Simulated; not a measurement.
# C₅H₇AlCl₂O₂: a spread of methods and bases

How do the results and run time of C₅H₇AlCl₂O₂ respond when the settings are drawn wide?

Computed with an electronic-structure code, Gaussian basis. Level: the settings change from run to run.

### 1 The geometry

The structure was relaxed beforehand with PBE0-D4 in a triple-zeta def2 set.

SMILES `CC1=CC(C)=[O+][Al-]([Cl])([Cl])[O]1`, 17 atoms, charge 0, spin multiplicity 1.

Atoms are counted from 1 here; the program's logs count them from 0.

Bond lengths: C1–C2 1.488 Å, C1–H11 1.093 Å, C1–H12 1.088 Å, C1–H13 1.093 Å, C2–C3 1.394 Å, C2–O10 1.278 Å, C3–C4 1.394 Å, C3–H14 1.080 Å, C4–C5 1.488 Å, C4–O6 1.278 Å, C5–H15 1.088 Å, C5–H16 1.093 Å, C5–H17 1.093 Å, O6–Al7 1.798 Å, Al7–Cl8 2.100 Å, Al7–Cl9 2.101 Å, Al7–O10 1.798 Å. Angles: C2–C1–H11 108.9°, C2–C1–H12 112.5°, C2–C1–H13 108.9°, H11–C1–H12 109.7°, H11–C1–H13 106.9°, H12–C1–H13 109.8°, C1–C2–C3 120.9°, C1–C2–O10 115.4°, C3–C2–O10 123.7°, C2–C3–C4 123.2°, C2–C3–H14 118.4°, C4–C3–H14 118.4°, C3–C4–C5 120.9°, C3–C4–O6 123.7°, C5–C4–O6 115.4°, C4–C5–H15 112.5°, C4–C5–H16 108.9°, C4–C5–H17 108.9° and more.

### 2 B2GP-PLYP/x2c-TZVPPall

This run has atoms shaken by 0.08 Å.

File in.yaml:

```yaml
crystal:
  periodic: [false, false, false]
  atoms:
    - {symbol: C, position_ang: [1.289113, -1.831391, -1.206788]}
    - {symbol: C, position_ang: [0.934739, -1.019458, -0.403739]}
    - {symbol: C, position_ang: [-0.534480, -0.198972, -0.700768]}
    - {symbol: C, position_ang: [-1.005742, 0.794222, 0.074550]}
    - {symbol: C, position_ang: [-2.335678, 1.355084, -0.296827]}
    - {symbol: O, position_ang: [-0.574000, 1.243420, 1.175095]}
    - {symbol: Al, position_ang: [1.369333, 0.787875, 1.935612]}
    - {symbol: Cl, position_ang: [0.776819, -0.179912, 3.851525]}
    - {symbol: Cl, position_ang: [2.460913, 2.286550, 1.689879]}
    - {symbol: O, position_ang: [1.681566, -0.597540, 0.800596]}
    - {symbol: H, position_ang: [2.428982, -1.565681, -1.544015]}
    - {symbol: H, position_ang: [0.774076, -1.897036, -2.067419]}
    - {symbol: H, position_ang: [1.553804, -2.926485, -0.576485]}
    - {symbol: H, position_ang: [-0.943415, -0.478476, -1.395540]}
    - {symbol: H, position_ang: [-2.786378, 0.907147, -1.096617]}
    - {symbol: H, position_ang: [-2.194111, 2.367797, -0.366547]}
    - {symbol: H, position_ang: [-3.131938, 1.080506, 0.634988]}
basis:
  gaussian: {orbitals: x2c-TZVPPall}
hamiltonian: {xc: {name: B2GP-PLYP}}
output: {forces: true}
```

The run is started by

```
dft run in.yaml --threads 4 --pin off --events-out ev --progress --plain --max-ram 66560MiB --backend cuda --devices 0, --max-vram 37GiB
```

What it wrote (excerpt; [...] marks lines left out):

```text
Functional definition: B2GP-PLYP
  name "B2GP-PLYP"
  cite "Karton, Tarnopolsky, Lamère, Schatz & Martin, J. Phys. Chem. A 112, 12868 (2008) doi:10.1021/jp801805p"
  cite "Becke, Phys. Rev. A 38, 3098 (1988) doi:10.1103/PhysRevA.38.3098"
  cite "Lee, Yang & Parr, Phys. Rev. B 37, 785 (1988) doi:10.1103/PhysRevB.37.785"
[...]
2651 factors; integrals over basis functions are off by at most 1.2e-3 eV
[...]
mean field -41090.47760874 eV, -1510.0471999952 hartree, gradient 3.0e-6 eV, S^2 0.000000; 0 other end points of the search recorded, 0 dependent functions left out
22 core orbitals not correlated: weight in the atoms' cores, before any rotation towards them, 1.000 or more for the frozen orbitals, at most 0.000 for the correlated occupied ones
reference -41090.47778715 eV, -1510.0472065516 hartree; 28, 28 occupied and 391, 391 virtual orbitals, 2651 factors
second order -54.72538085 eV of doubles, -0.00000000 eV of singles
[...]
Total energy: -41110.17892426 eV, -1510.7712099863 hartree
Relativity: scalar
Atom 0 at     1.289113    -1.831391    -1.206788 Å, force    11.257815   -13.379898    -7.276092 eV/Å
Atom 1 at     0.934739    -1.019458    -0.403739 Å, force    -8.526104    17.481961    15.183224 eV/Å
Atom 2 at    -0.534480    -0.198972    -0.700768 Å, force    13.629516     1.287081    13.016150 eV/Å
Atom 3 at    -1.005742     0.794222     0.074550 Å, force    -1.575541     0.306566     1.454375 eV/Å
Atom 4 at    -2.335678     1.355084    -0.296827 Å, force    -1.646955    -2.080328     4.561617 eV/Å
Atom 5 at    -0.574000     1.243420     1.175095 Å, force     2.751329    -0.012761     0.917990 eV/Å
Atom 6 at     1.369333     0.787875     1.935612 Å, force    -6.134359    -5.768537     0.509727 eV/Å
Atom 7 at     0.776819    -0.179912     3.851525 Å, force     0.606911     0.797319    -1.122223 eV/Å
Atom 8 at     2.460913     2.286550     1.689879 Å, force     3.462541     4.622924    -0.571584 eV/Å
Atom 9 at     1.681566    -0.597540     0.800596 Å, force    -2.413961    -1.848693    -4.708450 eV/Å
Atom 10 at     2.428982    -1.565681    -1.544015 Å, force    -2.245178    -0.678042     0.781069 eV/Å
Atom 11 at     0.774076    -1.897036    -2.067419 Å, force    -1.980622    -0.870126    -2.575286 eV/Å
Atom 12 at     1.553804    -2.926485    -0.576485 Å, force    -0.855791     2.684428    -2.024440 eV/Å
Atom 13 at    -0.943415    -0.478476    -1.395540 Å, force    -7.561890    -5.324618   -13.161409 eV/Å
Atom 14 at    -2.786378     0.907147    -1.096617 Å, force    -0.831504    -0.807594    -2.387412 eV/Å
Atom 15 at    -2.194111     2.367797    -0.366547 Å, force    -0.317987     2.504553    -0.249963 eV/Å
Atom 16 at    -3.131938     1.080506     0.634988 Å, force     2.381779     1.085766    -2.347293 eV/Å
Dipole moment:    -0.041239    -0.550189    -1.460426 e Å
```

Run time: 7.5 s. Hardware: 1 × H100 (card shared with other runs) with 4 threads of AMD EPYC 7R13, shared host; peak host memory 2.9 GiB.

Largest force 24.675 eV/Å, dipole 7.50 D.

### 3 r2SCANh/6-31G*

Options: density fitting with cc-pVTZ-jkfit, D3(BJ) with three-body dispersion.

File in.yaml:

```yaml
crystal:
  periodic: [false, false, false]
  atoms:
    - {symbol: C, position_ang: [1.401876, -1.878713, -1.269670]}
    - {symbol: C, position_ang: [0.827400, -0.834184, -0.379386]}
    - {symbol: C, position_ang: [-0.401814, -0.243676, -0.668391]}
    - {symbol: C, position_ang: [-0.984451, 0.737707, 0.131984]}
    - {symbol: C, position_ang: [-2.300699, 1.332798, -0.224404]}
    - {symbol: O, position_ang: [-0.450528, 1.189623, 1.201696]}
    - {symbol: Al, position_ang: [1.130545, 0.688146, 1.896656]}
    - {symbol: Cl, position_ang: [0.840450, -0.250217, 3.753271]}
    - {symbol: Cl, position_ang: [2.493022, 2.285083, 1.815194]}
    - {symbol: O, position_ang: [1.535997, -0.533864, 0.641046]}
    - {symbol: H, position_ang: [2.375368, -1.538302, -1.631633]}
    - {symbol: H, position_ang: [0.755296, -2.106375, -2.114487]}
    - {symbol: H, position_ang: [1.579705, -2.784554, -0.684904]}
    - {symbol: H, position_ang: [-0.929084, -0.563008, -1.554984]}
    - {symbol: H, position_ang: [-2.712756, 0.912699, -1.139464]}
    - {symbol: H, position_ang: [-2.182192, 2.413609, -0.334884]}
    - {symbol: H, position_ang: [-2.997336, 1.172729, 0.602260]}
basis:
  gaussian: {orbitals: "6-31G*", fitting: {mean_field: cc-pVTZ-jkfit}}
hamiltonian: {xc: {name: r2SCANh}, dispersion: d3bjatm}
output: {forces: true}
```

The run is started by

```
dft run in.yaml --threads 4 --pin off --events-out ev --progress --plain --max-ram 66560MiB --backend cpu
```

What it wrote (excerpt; [...] marks lines left out):

```text
Functional definition: r2SCANh
  name "r2SCANh"
  cite "Bursch, Neugebauer, Ehlert & Grimme, J. Chem. Phys. 156, 134105 (2022) doi:10.1063/5.0086040"
  cite "Furness, Kaplan, Ning, Perdew & Sun, J. Phys. Chem. Lett. 11, 8208 (2020) doi:10.1021/acs.jpclett.0c02405"
  cite "Furness, Kaplan, Ning, Perdew & Sun, J. Phys. Chem. Lett. 11, 9248 (2020) doi:10.1021/acs.jpclett.0c03077"
  parent r2scan
[...]
1126 factors; integrals over basis functions are off by at most 1.6e-1 eV
[...]
mean field -41033.29798696 eV, -1507.9458876523 hartree, gradient 2.5e-5 eV, S^2 0.000000; 0 other end points of the search recorded, 0 dependent functions left out
[...]
reference -41033.29799913 eV, -1507.9458880998 hartree; 50, 50 occupied and 126, 126 virtual orbitals, 1126 factors
Total energy: -41033.46844683 eV, -1507.9521519370 hartree
[...]
Atom 7 at     0.840450    -0.250217     3.753271 Å, force    -0.011056    -0.043154     0.093491 eV/Å
Atom 8 at     2.493022     2.285083     1.815194 Å, force     0.068095     0.077929     0.001713 eV/Å
Atom 9 at     1.535997    -0.533864     0.641046 Å, force     0.464283    -0.057982     0.327472 eV/Å
Atom 10 at     2.375368    -1.538302    -1.631633 Å, force     0.065006    -0.000449    -0.028751 eV/Å
Atom 11 at     0.755296    -2.106375    -2.114487 Å, force    -0.031945    -0.026165    -0.061717 eV/Å
Atom 12 at     1.579705    -2.784554    -0.684904 Å, force     0.022814    -0.063894     0.020065 eV/Å
Atom 13 at    -0.929084    -0.563008    -1.554984 Å, force    -0.037994    -0.023033    -0.063863 eV/Å
Atom 14 at    -2.712756     0.912699    -1.139464 Å, force    -0.040720    -0.018184    -0.059385 eV/Å
Atom 15 at    -2.182192     2.413609    -0.334884 Å, force    -0.014733     0.069088    -0.005957 eV/Å
Atom 16 at    -2.997336     1.172729     0.602260 Å, force    -0.056884     0.005026     0.042237 eV/Å
Dipole moment:    -0.779812    -0.475018    -1.302849 e Å
```

Run time: 5.5 s. Hardware: 4 threads of AMD EPYC 7R13, shared host; peak memory 0.58 GiB.

Largest force 0.571 eV/Å, dipole 7.64 D.

### 4 r2SCAN50/ANO-RCC-VTZP

Options: unrestricted orbitals, D3(BJ) dispersion.

Changes to in.yaml since step 3:

```diff
@@ -21,4 +21,4 @@
 basis:
-  gaussian: {orbitals: "6-31G*", fitting: {mean_field: cc-pVTZ-jkfit}}
-hamiltonian: {xc: {name: r2SCANh}, dispersion: d3bjatm}
-output: {forces: true}
+  gaussian: {orbitals: ANO-RCC-VTZP}
+magnetization: {spin_polarized: true, initial_magnetization: 0}
+hamiltonian: {xc: {name: r2SCAN50}, dispersion: d3bj}
```

The run is started by

```
dft run in.yaml --threads 4 --pin off --events-out ev --progress --plain --max-ram 66560MiB --backend cuda --devices 0, --max-vram 37GiB
```

What it wrote (excerpt; [...] marks lines left out):

```text
Warning: the engine holds no damping parameters fitted to this dispersion correction and functional, so the run takes those fitted to r2scan50 beside the three-body term, which d3bj leaves out (hamiltonian.dispersion, under Limitations)
Functional definition: r2SCAN50
  name "r2SCAN50"
  cite "Bursch, Neugebauer, Ehlert & Grimme, J. Chem. Phys. 156, 134105 (2022) doi:10.1063/5.0086040"
  cite "Furness, Kaplan, Ning, Perdew & Sun, J. Phys. Chem. Lett. 11, 8208 (2020) doi:10.1021/acs.jpclett.0c02405"
  cite "Furness, Kaplan, Ning, Perdew & Sun, J. Phys. Chem. Lett. 11, 9248 (2020) doi:10.1021/acs.jpclett.0c03077"
  parent r2scan
[...]
3415 factors; their error is unknown
[...]
mean field -41132.02873656 eV, -1511.5741757782 hartree, gradient 8.6e-5 eV, S^2 0.000000; 0 other end points of the search recorded, 0 dependent functions left out
reference -41132.02875441 eV, -1511.5741764342 hartree; 50, 50 occupied and 360, 360 virtual orbitals, 3415 factors
Total energy: -41132.23777091 eV, -1511.5818576487 hartree
Relativity: scalar
```

Wall time 8 s (1 × H100 (card shared with other runs) with 4 threads of AMD EPYC 7R13, shared host); peak host memory 1.3 GiB.

⟨S²⟩ 0.000.

### 5 RPBE/cc-pVDZ

Set apart from the defaults: D3(BJ) dispersion, relativity set to scalar.

Changes to in.yaml since step 4:

```diff
@@ -21,4 +21,4 @@
 basis:
-  gaussian: {orbitals: ANO-RCC-VTZP}
-magnetization: {spin_polarized: true, initial_magnetization: 0}
-hamiltonian: {xc: {name: r2SCAN50}, dispersion: d3bj}
+  gaussian: {orbitals: cc-pVDZ}
+hamiltonian: {xc: {name: RPBE}, dispersion: d3bj, pseudopotentials: {relativity: scalar}}
+output: {forces: true}
```

The run is started by

```
dft run in.yaml --threads 4 --pin off --events-out ev --progress --plain --max-ram 66560MiB --backend cpu
```

What it wrote (excerpt; [...] marks lines left out):

```text
Functional definition: RPBE
  name "RPBE"
  cite "Hammer, Hansen & Nørskov, Phys. Rev. B 59, 7413 (1999) doi:10.1103/PhysRevB.59.7413"
  cite "Perdew, Burke & Ernzerhof, Phys. Rev. Lett. 77, 3865 (1996) doi:10.1103/PhysRevLett.77.3865"
[...]
2357 factors; their error is unknown
[...]
mean field -41122.53470038 eV, -1511.2252763840 hartree, gradient 5.0e-5 eV, S^2 0.000000; 0 other end points of the search recorded, 0 dependent functions left out
[...]
reference -41122.53475215 eV, -1511.2252782862 hartree; 50, 50 occupied and 137, 137 virtual orbitals, 2357 factors
Total energy: -41125.19271931 eV, -1511.3229567777 hartree
Relativity: scalar
Atom 0 at     1.401876    -1.878713    -1.269670 Å, force    -0.054909     0.006362    -0.037697 eV/Å
Atom 1 at     0.827400    -0.834184    -0.379386 Å, force    -0.299306    -0.344743    -0.717151 eV/Å
[...]
Atom 7 at     0.840450    -0.250217     3.753271 Å, force    -0.100512    -0.304388     0.579585 eV/Å
Atom 8 at     2.493022     2.285083     1.815194 Å, force     0.426238     0.503845    -0.038614 eV/Å
Atom 9 at     1.535997    -0.533864     0.641046 Å, force     1.138154    -0.394707     0.477308 eV/Å
Atom 10 at     2.375368    -1.538302    -1.631633 Å, force     0.480742     0.137597    -0.173602 eV/Å
Atom 11 at     0.755296    -2.106375    -2.114487 Å, force    -0.307242    -0.119044    -0.416683 eV/Å
Atom 12 at     1.579705    -2.784554    -0.684904 Å, force     0.109108    -0.443158     0.268398 eV/Å
Atom 13 at    -0.929084    -0.563008    -1.554984 Å, force    -0.258492    -0.156602    -0.434533 eV/Å
Atom 14 at    -2.712756     0.912699    -1.139464 Å, force    -0.211007    -0.197806    -0.445593 eV/Å
Atom 15 at    -2.182192     2.413609    -0.334884 Å, force     0.031788     0.526750    -0.042050 eV/Å
Atom 16 at    -2.997336     1.172729     0.602260 Å, force    -0.348638    -0.052076     0.395140 eV/Å
Dipole moment:    -0.687783    -0.418857    -1.149408 e Å
```

It took 3.2 s on 4 threads of AMD EPYC 7R13, shared host; peak memory 0.39 GiB.

Largest force 1.296 eV/Å, dipole 6.74 D.

(Part 1 of 2 ends here.)
